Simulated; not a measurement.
# C₃H₉AsBNZn: a spread of methods and bases

How do the results and run time of C₃H₉AsBNZn respond when the settings are drawn wide?

Method: the settings change from run to run; program: unnamed code, Gaussian basis.

**1. The molecule**

The geometry comes from an earlier relaxation with PBE0-D4 in a triple-zeta def2 set; it is a stationary point, not always the lowest conformer.

SMILES `CB1[CH2][Zn][N](C)[AsH]1`, 16 atoms, charge 0, spin multiplicity 1.

Atoms are counted from 1 here; the program's logs count them from 0.

Bond lengths: C1–B2 1.570 Å, C1–H8 1.097 Å, C1–H9 1.092 Å, C1–H10 1.096 Å, B2–C3 1.528 Å, B2–As7 2.087 Å, C3–Zn4 1.998 Å, C3–H11 1.087 Å, C3–H12 1.097 Å, Zn4–N5 1.839 Å, N5–C6 1.436 Å, N5–As7 1.868 Å, C6–H13 1.094 Å, C6–H14 1.098 Å, C6–H15 1.100 Å, As7–H16 1.542 Å. Angles: B2–C1–H8 109.3°, B2–C1–H9 115.4°, B2–C1–H10 110.0°, H8–C1–H9 108.1°, H8–C1–H10 105.5°, H9–C1–H10 108.0°, C1–B2–C3 122.8°, C1–B2–As7 116.7°, C3–B2–As7 120.3°, B2–C3–Zn4 87.7°, B2–C3–H11 119.5°, B2–C3–H12 117.6°, Zn4–C3–H11 124.7°, Zn4–C3–H12 91.4°, H11–C3–H12 111.5°, C3–Zn4–N5 116.7°, Zn4–N5–C6 141.1°, Zn4–N5–As7 99.0° and more.

Geometry (Å):

```xyz
16
charge 0, multiplicity 1
C     0.9077   -2.4835   -0.0105
B     0.8694   -0.9291   -0.2293
C     1.3123   -0.2659   -1.5327
Zn   -0.3290    0.8685   -1.4202
N    -0.7627    1.5346    0.2386
C    -1.6334    2.4878    0.8682
As    0.0239    0.2132    1.2996
H     1.9506   -2.8223    0.0038
H     0.4224   -2.8407    0.8999
H     0.4456   -2.9938   -0.8639
H     1.5784   -0.8849   -2.3851
H     1.9605    0.6160   -1.4591
H    -1.8448    3.3157    0.1847
H    -1.1705    2.9178    1.7669
H    -2.6009    2.0639    1.1759
H    -1.1296   -0.7973    1.4632
```

**2. B2PLYP/6-31G**

Set apart from the defaults: charge +1, multiplicity 2.

in.yaml reads:

```yaml
crystal:
  periodic: [false, false, false]
  atoms:
    - {symbol: C, position_ang: [0.907726, -2.483509, -0.010475]}
    - {symbol: B, position_ang: [0.869391, -0.929076, -0.229338]}
    - {symbol: C, position_ang: [1.312282, -0.265881, -1.532651]}
    - {symbol: Zn, position_ang: [-0.328958, 0.868463, -1.420245]}
    - {symbol: N, position_ang: [-0.762738, 1.534577, 0.238603]}
    - {symbol: C, position_ang: [-1.633404, 2.487813, 0.868235]}
    - {symbol: As, position_ang: [0.023940, 0.213204, 1.299639]}
    - {symbol: H, position_ang: [1.950643, -2.822286, 0.003790]}
    - {symbol: H, position_ang: [0.422444, -2.840684, 0.899947]}
    - {symbol: H, position_ang: [0.445586, -2.993751, -0.863907]}
    - {symbol: H, position_ang: [1.578445, -0.884863, -2.385147]}
    - {symbol: H, position_ang: [1.960503, 0.615961, -1.459057]}
    - {symbol: H, position_ang: [-1.844819, 3.315690, 0.184673]}
    - {symbol: H, position_ang: [-1.170486, 2.917757, 1.766851]}
    - {symbol: H, position_ang: [-2.600905, 2.063868, 1.175863]}
    - {symbol: H, position_ang: [-1.129640, -0.797293, 1.463199]}
basis:
  gaussian: {orbitals: 6-31G}
total_charge: 1
magnetization: {spin_polarized: true, initial_magnetization: 1}
hamiltonian: {xc: {name: B2PLYP}}
output: {forces: true}
```

Started as:

```
$ dft run in.yaml --threads 2 --pin off --events-out ev --progress --plain --max-ram 32768MiB --backend cpu
```

What it wrote, shortened:

```text
Functional definition: B2PLYP
  name "B2PLYP"
  cite "Grimme, J. Chem. Phys. 124, 034108 (2006) doi:10.1063/1.2148954"
  cite "Becke, Phys. Rev. A 38, 3098 (1988) doi:10.1103/PhysRevA.38.3098"
  cite "Lee, Yang & Parr, Phys. Rev. B 37, 785 (1988) doi:10.1103/PhysRevB.37.785"
[...]
1465 factors; integrals over basis functions are off by at most 2.8e-4 eV
[...]
mean field -114621.13762474 eV, -4212.2491147116 hartree, gradient 6.1e-6 eV, S^2 0.764172; 4 other end points of the search recorded, 0 dependent functions left out
19 core orbitals not correlated: weight in the atoms' cores, before any rotation towards them, 1.000 or more for the frozen orbitals, at most 0.000 for the correlated occupied ones
reference -114621.13779858 eV, -4212.2491211001 hartree; 32, 31 occupied and 70, 71 virtual orbitals, 1465 factors
second order -30.43384113 eV of doubles, -0.00000000 eV of singles
[...]
Total energy: -114629.35493568 eV, -4212.5510953190 hartree
Atom 0 at     0.907726    -2.483509    -0.010475 Å, force    -0.177940     0.294862     0.097213 eV/Å
Atom 1 at     0.869391    -0.929076    -0.229338 Å, force     0.496829    -0.799011    -0.572179 eV/Å
Atom 2 at     1.312282    -0.265881    -1.532651 Å, force    -0.234365     0.439097     0.087229 eV/Å
Atom 3 at    -0.328958     0.868463    -1.420245 Å, force     0.545655    -0.113824    -1.702553 eV/Å
Atom 4 at    -0.762738     1.534577     0.238603 Å, force    -0.739057     0.014498     0.939862 eV/Å
Atom 5 at    -1.633404     2.487813     0.868235 Å, force    -0.491213     1.224690    -0.029780 eV/Å
Atom 6 at     0.023940     0.213204     1.299639 Å, force     0.602113    -0.893271     0.614915 eV/Å
Atom 7 at     1.950643    -2.822286     0.003790 Å, force     0.100093     0.018704     0.038491 eV/Å
Atom 8 at     0.422444    -2.840684     0.899947 Å, force    -0.011638    -0.116114     0.084409 eV/Å
Atom 9 at     0.445586    -2.993751    -0.863907 Å, force    -0.059954    -0.063172    -0.056603 eV/Å
Atom 10 at     1.578445    -0.884863    -2.385147 Å, force    -0.055885    -0.052405     0.046054 eV/Å
Atom 11 at     1.960503     0.615961    -1.459057 Å, force     0.262510     0.065508    -0.043591 eV/Å
Atom 12 at    -1.844819     3.315690     0.184673 Å, force    -0.013100    -0.062306     0.016931 eV/Å
Atom 13 at    -1.170486     2.917757     1.766851 Å, force    -0.024510    -0.117374    -0.029754 eV/Å
Atom 14 at    -2.600905     2.063868     1.175863 Å, force     0.043851    -0.250984     0.013074 eV/Å
Atom 15 at    -1.129640    -0.797293     1.463199 Å, force    -0.243390     0.411102     0.496281 eV/Å
Dipole moment:    -0.470890     0.327260    -0.271287 e Å
```

It took 62 s on 2 threads of AMD EPYC 7R13, shared host; peak memory 0.93 GiB.

Largest force 1.791 eV/Å, ⟨S²⟩ 0.764.

**3. B3LYP5/def2-mTZVPP**

This run has charge +1, multiplicity 2, a point charge of 2.00 e beside it.

in.yaml, as its differences from that of step 2:

```diff
@@ -20,6 +20,6 @@
 basis:
-  gaussian: {orbitals: 6-31G}
+  gaussian: {orbitals: def2-mTZVPP, point_charges: [{charge: 2.00, position_ang: [4.893, 0.873, 0.212]}]}
 total_charge: 1
 magnetization: {spin_polarized: true, initial_magnetization: 1}
-hamiltonian: {xc: {name: B2PLYP}}
+hamiltonian: {xc: {name: B3LYP5}}
 output: {forces: true}
```

The command is unchanged.

What it wrote, shortened:

```text
Functional definition: B3LYP5
  name "B3LYP5"
  cite "Stephens, Devlin, Chabalowski & Frisch, J. Phys. Chem. 98, 11623 (1994) doi:10.1021/j100096a001"
  cite "Becke, Phys. Rev. A 38, 3098 (1988) doi:10.1103/PhysRevA.38.3098"
  cite "Lee, Yang & Parr, Phys. Rev. B 37, 785 (1988) doi:10.1103/PhysRevB.37.785"
  cite "Vosko, Wilk & Nusair, Can. J. Phys. 58, 1200 (1980) doi:10.1139/p80-159"
[...]
2089 factors; integrals over basis functions are off by at most 1.2e-3 eV
[...]
mean field -114666.65422730 eV, -4213.9218190034 hartree, gradient 3.2e-5 eV, S^2 0.758198; 0 other end points of the search recorded, 0 dependent functions left out
[...]
reference -114666.65453683 eV, -4213.9218303784 hartree; 51, 50 occupied and 163, 164 virtual orbitals, 2089 factors
Total energy: -114666.65453683 eV, -4213.9218303784 hartree
[...]
Atom 6 at     0.023940     0.213204     1.299639 Å, force     0.127188    -0.877282     0.520901 eV/Å
Atom 7 at     1.950643    -2.822286     0.003790 Å, force     0.033975    -0.144456    -0.025371 eV/Å
Atom 8 at     0.422444    -2.840684     0.899947 Å, force     0.034102    -0.139955    -0.021054 eV/Å
Atom 9 at     0.445586    -2.993751    -0.863907 Å, force     0.018565    -0.081382    -0.027700 eV/Å
Atom 10 at     1.578445    -0.884863    -2.385147 Å, force    -0.055932     0.027930    -0.093825 eV/Å
Atom 11 at     1.960503     0.615961    -1.459057 Å, force     0.003675     0.369084    -0.230705 eV/Å
Atom 12 at    -1.844819     3.315690     0.184673 Å, force    -0.067062    -0.116485    -0.010585 eV/Å
Atom 13 at    -1.170486     2.917757     1.766851 Å, force    -0.051244    -0.198852     0.026637 eV/Å
Atom 14 at    -2.600905     2.063868     1.175863 Å, force     0.022229    -0.271621     0.021742 eV/Å
Atom 15 at    -1.129640    -0.797293     1.463199 Å, force     0.020068     0.557681     0.358740 eV/Å
Dipole moment:    -1.377204     0.356705    -0.256346 e Å
```

It took 31 s on 2 threads of AMD EPYC 7R13, shared host; peak memory 1.1 GiB.

Largest force 2.010 eV/Å, ⟨S²⟩ 0.758.

**4. B3LYP5/def2-TZVP**

This run has multiplicity 3, high accuracy.

in.yaml, as its differences from that of step 3:

```diff
@@ -20,6 +20,6 @@
 basis:
-  gaussian: {orbitals: def2-mTZVPP, point_charges: [{charge: 2.00, position_ang: [4.893, 0.873, 0.212]}]}
-total_charge: 1
-magnetization: {spin_polarized: true, initial_magnetization: 1}
+  gaussian: {orbitals: def2-TZVP}
+magnetization: {spin_polarized: true, initial_magnetization: 2}
 hamiltonian: {xc: {name: B3LYP5}}
+accuracy: high
 output: {forces: true}
```

Started as:

```
$ dft run in.yaml --threads 2 --pin off --events-out ev --progress --plain --max-ram 32768MiB --backend cuda --devices 0, --max-vram 18GiB
```

What it wrote, shortened:

```text
Functional definition: B3LYP5
  name "B3LYP5"
  cite "Stephens, Devlin, Chabalowski & Frisch, J. Phys. Chem. 98, 11623 (1994) doi:10.1021/j100096a001"
  cite "Becke, Phys. Rev. A 38, 3098 (1988) doi:10.1103/PhysRevA.38.3098"
  cite "Lee, Yang & Parr, Phys. Rev. B 37, 785 (1988) doi:10.1103/PhysRevB.37.785"
  cite "Vosko, Wilk & Nusair, Can. J. Phys. 58, 1200 (1980) doi:10.1139/p80-159"
[...]
5676 factors; integrals over basis functions are off by at most 5.2e-8 eV
[...]
mean field -114676.45178272 eV, -4214.2818725240 hartree, gradient 3.4e-8 eV, S^2 2.010782; 4 other end points of the search recorded, 0 dependent functions left out
[...]
reference -114676.45183440 eV, -4214.2818744233 hartree; 52, 50 occupied and 253, 255 virtual orbitals, 5676 factors
Total energy: -114676.45183440 eV, -4214.2818744233 hartree
[...]
Atom 6 at     0.023940     0.213204     1.299639 Å, force     0.338631    -0.549501     0.444209 eV/Å
Atom 7 at     1.950643    -2.822286     0.003790 Å, force    -0.056019     0.063928     0.052083 eV/Å
Atom 8 at     0.422444    -2.840684     0.899947 Å, force    -0.017199    -0.147137     0.015217 eV/Å
Atom 9 at     0.445586    -2.993751    -0.863907 Å, force    -0.034932    -0.021564     0.042139 eV/Å
Atom 10 at     1.578445    -0.884863    -2.385147 Å, force    -0.083732     0.008284     0.025540 eV/Å
Atom 11 at     1.960503     0.615961    -1.459057 Å, force    -0.213975     0.070007    -0.132560 eV/Å
Atom 12 at    -1.844819     3.315690     0.184673 Å, force    -0.008195    -0.112740    -0.071267 eV/Å
Atom 13 at    -1.170486     2.917757     1.766851 Å, force    -0.066923    -0.132015    -0.056435 eV/Å
Atom 14 at    -2.600905     2.063868     1.175863 Å, force     0.128836    -0.210303    -0.028355 eV/Å
Atom 15 at    -1.129640    -0.797293     1.463199 Å, force    -0.244363     0.480747     0.284506 eV/Å
Dipole moment:    -0.123786     0.126480     0.744424 e Å
```

It took 34 s on 1 × H100 (card shared with other runs) with 2 threads of AMD EPYC 7R13, shared host; peak host memory 1.5 GiB.

Largest force 3.961 eV/Å, dipole 3.68 D, ⟨S²⟩ 2.011.

**5. RPBE/cc-pVTZ**

Set apart from the defaults: charge +1, multiplicity 2, the search for lower states set to off.

in.yaml, as its differences from that of step 4:

```diff
@@ -20,6 +20,7 @@
 basis:
-  gaussian: {orbitals: def2-TZVP}
-magnetization: {spin_polarized: true, initial_magnetization: 2}
-hamiltonian: {xc: {name: B3LYP5}}
-accuracy: high
+  gaussian: {orbitals: cc-pVTZ}
+total_charge: 1
+magnetization: {spin_polarized: true, initial_magnetization: 1}
+hamiltonian: {xc: {name: RPBE}}
+scf: {lower_state_search: off}
 output: {forces: true}
```

Launched as before.

What it wrote, shortened:

```text
Functional definition: RPBE
  name "RPBE"
  cite "Hammer, Hansen & Nørskov, Phys. Rev. B 59, 7413 (1999) doi:10.1103/PhysRevB.59.7413"
  cite "Perdew, Burke & Ernzerhof, Phys. Rev. Lett. 77, 3865 (1996) doi:10.1103/PhysRevLett.77.3865"
[...]
2300 factors; their error is unknown
[...]
mean field -114677.24630392 eV, -4214.3110706399 hartree, gradient 4.7e-6 eV, S^2 0.754942; 0 other end points of the search recorded, 0 dependent functions left out
[...]
reference -114677.24635749 eV, -4214.3110726085 hartree; 51, 50 occupied and 336, 337 virtual orbitals, 2300 factors
Total energy: -114677.24635749 eV, -4214.3110726085 hartree
Atom 0 at     0.907726    -2.483509    -0.010475 Å, force    -0.291140     0.222415     0.244022 eV/Å
Atom 1 at     0.869391    -0.929076    -0.229338 Å, force     0.561468    -0.615378    -0.549706 eV/Å
[...]
Atom 8 at     0.422444    -2.840684     0.899947 Å, force    -0.069801    -0.200260     0.199309 eV/Å
Atom 9 at     0.445586    -2.993751    -0.863907 Å, force    -0.096761    -0.098568    -0.180822 eV/Å
Atom 10 at     1.578445    -0.884863    -2.385147 Å, force    -0.041363    -0.107892    -0.201764 eV/Å
Atom 11 at     1.960503     0.615961    -1.459057 Å, force     0.206702     0.230527    -0.057729 eV/Å
Atom 12 at    -1.844819     3.315690     0.184673 Å, force    -0.070581     0.099640    -0.140535 eV/Å
Atom 13 at    -1.170486     2.917757     1.766851 Å, force     0.033619    -0.028400     0.140989 eV/Å
Atom 14 at    -2.600905     2.063868     1.175863 Å, force    -0.155026    -0.259597     0.084679 eV/Å
Atom 15 at    -1.129640    -0.797293     1.463199 Å, force    -0.280446     0.335427     0.465637 eV/Å
Dipole moment:    -0.335099     0.250287    -0.190080 e Å
Checks for a lower state left out: stability, starts, cluster_reference, orbital_swaps, neighbouring_geometries, increment
```

Run time: 18 s. Hardware: 1 × H100 (card shared with other runs) with 2 threads of AMD EPYC 7R13, shared host; peak host memory 0.96 GiB.

Largest force 1.739 eV/Å, ⟨S²⟩ 0.755.

**6. wB97X-V/aug-cc-pVDZ**

This run has coordinates scaled by 0.92, a grid of angular degree 23, high accuracy, the search for lower states set to full.

in.yaml reads:

```yaml
crystal:
  periodic: [false, false, false]
  atoms:
    - {symbol: C, position_ang: [0.835108, -2.284828, -0.009637]}
    - {symbol: B, position_ang: [0.799840, -0.854750, -0.210991]}
    - {symbol: C, position_ang: [1.207299, -0.244611, -1.410039]}
    - {symbol: Zn, position_ang: [-0.302642, 0.798986, -1.306626]}
    - {symbol: N, position_ang: [-0.701719, 1.411810, 0.219515]}
    - {symbol: C, position_ang: [-1.502732, 2.288788, 0.798777]}
    - {symbol: As, position_ang: [0.022025, 0.196148, 1.195668]}
    - {symbol: H, position_ang: [1.794592, -2.596503, 0.003487]}
    - {symbol: H, position_ang: [0.388648, -2.613429, 0.827951]}
    - {symbol: H, position_ang: [0.409939, -2.754251, -0.794795]}
    - {symbol: H, position_ang: [1.452169, -0.814074, -2.194336]}
    - {symbol: H, position_ang: [1.803662, 0.566684, -1.342333]}
    - {symbol: H, position_ang: [-1.697233, 3.050434, 0.169899]}
    - {symbol: H, position_ang: [-1.076847, 2.684337, 1.625503]}
    - {symbol: H, position_ang: [-2.392833, 1.898758, 1.081794]}
    - {symbol: H, position_ang: [-1.039269, -0.733510, 1.346144]}
basis:
  gaussian: {orbitals: aug-cc-pVDZ, final_grid: {core_spheres: 8, valence_spheres: 7, degree: 23}}
hamiltonian: {xc: {name: wB97X-V}}
accuracy: high
scf: {lower_state_search: full}
output: {forces: true}
```

Launched as before.

What it wrote, shortened:

```text
Functional definition: wB97X-V
  name "wB97X-V"
  cite "Mardirossian & Head-Gordon, Phys. Chem. Chem. Phys. 16, 9904 (2014) doi:10.1039/C3CP54374A"
  cite "Becke, J. Chem. Phys. 107, 8554 (1997) doi:10.1063/1.475007"
  cite "Vydrov & Van Voorhis, J. Chem. Phys. 133, 244103 (2010) doi:10.1063/1.3521275"
[...]
      + integral(e_c_pw_opposite_spin*poly(b97_u_opposite, cos0, cos1)) + vv10(b, c)
5666 factors; integrals over basis functions are off by at most 4.5e-9 eV
925 factors; integrals over basis functions are off by at most 1.8e-9 eV
[...]
mean field -114670.15000922 eV, -4214.0502866195 hartree, gradient 3.3e-8 eV, S^2 0.000000; 2 other end points of the search recorded, 0 dependent functions left out
[...]
reference -114670.15000859 eV, -4214.0502865963 hartree; 51, 51 occupied and 240, 240 virtual orbitals, 5666 factors
Total energy: -114670.15000859 eV, -4214.0502865963 hartree
[...]
Atom 6 at     0.022025     0.196148     1.195668 Å, force     3.087636    -0.454383     4.612829 eV/Å
Atom 7 at     1.794592    -2.596503     0.003487 Å, force     3.916542    -1.295430     0.030978 eV/Å
Atom 8 at     0.388648    -2.613429     0.827951 Å, force    -1.855054    -1.502747     3.528176 eV/Å
Atom 9 at     0.409939    -2.754251    -0.794795 Å, force    -1.702833    -1.989146    -3.205444 eV/Å
Atom 10 at     1.452169    -0.814074    -2.194336 Å, force     1.262099    -2.525529    -3.342689 eV/Å
Atom 11 at     1.803662     0.566684    -1.342333 Å, force     2.484921     3.376943     0.190001 eV/Å
Atom 12 at    -1.697233     3.050434     0.169899 Å, force    -1.015959     3.351204    -2.448785 eV/Å
Atom 13 at    -1.076847     2.684337     1.625503 Å, force     1.581385     1.797879     3.499743 eV/Å
Atom 14 at    -2.392833     1.898758     1.081794 Å, force    -3.734794    -1.474112     1.250831 eV/Å
Atom 15 at    -1.039269    -0.733510     1.346144 Å, force    -2.116769    -1.765386     0.463513 eV/Å
Dipole moment:    -0.168078     0.069428    -0.581084 e Å
```

Run time: 39 s. Hardware: 1 × H100 (card shared with other runs) with 2 threads of AMD EPYC 7R13, shared host; peak host memory 1.5 GiB.

Largest force 5.569 eV/Å, dipole 2.92 D.

**7. SVWN5/cc-pVDZ**

Options: charge +1, multiplicity 2, atoms shaken by 0.15 Å, a grid of angular degree 23, high accuracy.

in.yaml reads:

```yaml
crystal:
  periodic: [false, false, false]
  atoms:
    - {symbol: C, position_ang: [0.808373, -2.570591, -0.097807]}
    - {symbol: B, position_ang: [0.928838, -0.742995, -0.331909]}
    - {symbol: C, position_ang: [1.405825, -0.549141, -1.487809]}
    - {symbol: Zn, position_ang: [-0.493014, 0.652269, -1.586225]}
    - {symbol: N, position_ang: [-0.686082, 1.720231, 0.142796]}
    - {symbol: C, position_ang: [-1.546003, 2.394209, 0.793705]}
    - {symbol: As, position_ang: [0.111274, 0.276850, 1.134988]}
    - {symbol: H, position_ang: [2.210363, -2.765294, -0.160196]}
    - {symbol: H, position_ang: [0.487963, -2.896368, 0.801336]}
    - {symbol: H, position_ang: [0.363128, -2.854419, -0.955474]}
    - {symbol: H, position_ang: [1.713190, -0.910797, -2.245946]}
    - {symbol: H, position_ang: [1.993223, 0.704188, -1.528441]}
    - {symbol: H, position_ang: [-2.185180, 3.175788, 0.525201]}
    - {symbol: H, position_ang: [-1.105626, 2.952884, 1.580107]}
    - {symbol: H, position_ang: [-2.664093, 2.210518, 0.962012]}
    - {symbol: H, position_ang: [-1.290842, -0.809327, 1.416210]}
basis:
  gaussian: {orbitals: cc-pVDZ, final_grid: {core_spheres: 8, valence_spheres: 7, degree: 23}}
total_charge: 1
magnetization: {spin_polarized: true, initial_magnetization: 1}
hamiltonian: {xc: {name: SVWN5}}
accuracy: high
output: {forces: true}
```

Started as:

```
$ dft run in.yaml --threads 2 --pin off --events-out ev --progress --plain --max-ram 32768MiB --backend cpu
```

What it wrote, shortened:

```text
Functional definition: SVWN5
  name "SVWN5"
  cite "Dirac, Proc. Camb. Phil. Soc. 26, 376 (1930) doi:10.1017/S0305004100016108"
  cite "Slater, Phys. Rev. 81, 385 (1951) doi:10.1103/PhysRev.81.385"
  cite "Vosko, Wilk & Nusair, Can. J. Phys. 58, 1200 (1980) doi:10.1139/p80-159"
[...]
4485 factors; integrals over basis functions are off by at most 4.7e-9 eV
[...]
mean field -114451.95759667 eV, -4206.0318633544 hartree, gradient 6.4e-8 eV, S^2 0.753037; 4 other end points of the search recorded, 0 dependent functions left out
[...]
reference -114451.95760080 eV, -4206.0318635061 hartree; 51, 50 occupied and 134, 135 virtual orbitals, 4485 factors
Total energy: -114451.95760080 eV, -4206.0318635061 hartree
Atom 0 at     0.808373    -2.570591    -0.097807 Å, force     7.658882     4.844728     0.092638 eV/Å
[...]
Atom 6 at     0.111274     0.276850     1.134988 Å, force    -1.354449    -0.609791     1.242297 eV/Å
Atom 7 at     2.210363    -2.765294    -0.160196 Å, force    -4.271111     0.309164     0.156496 eV/Å
Atom 8 at     0.487963    -2.896368     0.801336 Å, force    -1.489730    -1.533383     3.634274 eV/Å
Atom 9 at     0.363128    -2.854419    -0.955474 Å, force    -1.884836    -1.632236    -3.545810 eV/Å
Atom 10 at     1.713190    -0.910797    -2.245946 Å, force     4.298777    -5.827469   -10.918848 eV/Å
Atom 11 at     1.993223     0.704188    -1.528441 Å, force    -1.496741    -2.706439    -0.035557 eV/Å
Atom 12 at    -2.185180     3.175788     0.525201 Å, force    -0.486349     3.685235    -3.334634 eV/Å
Atom 13 at    -1.105626     2.952884     1.580107 Å, force     0.525657     0.348026     2.417299 eV/Å
Atom 14 at    -2.664093     2.210518     0.962012 Å, force    -0.071406    -2.386673     1.029513 eV/Å
Atom 15 at    -1.290842    -0.809327     1.416210 Å, force     1.665088     1.511433    -0.398604 eV/Å
Dipole moment:    -0.507181     0.267319    -0.298534 e Å
```

It took 35 s on 2 threads of AMD EPYC 7R13, shared host; peak memory 1.2 GiB.

Largest force 13.102 eV/Å, ⟨S²⟩ 0.753.

(Part 1 of 2 ends here.)
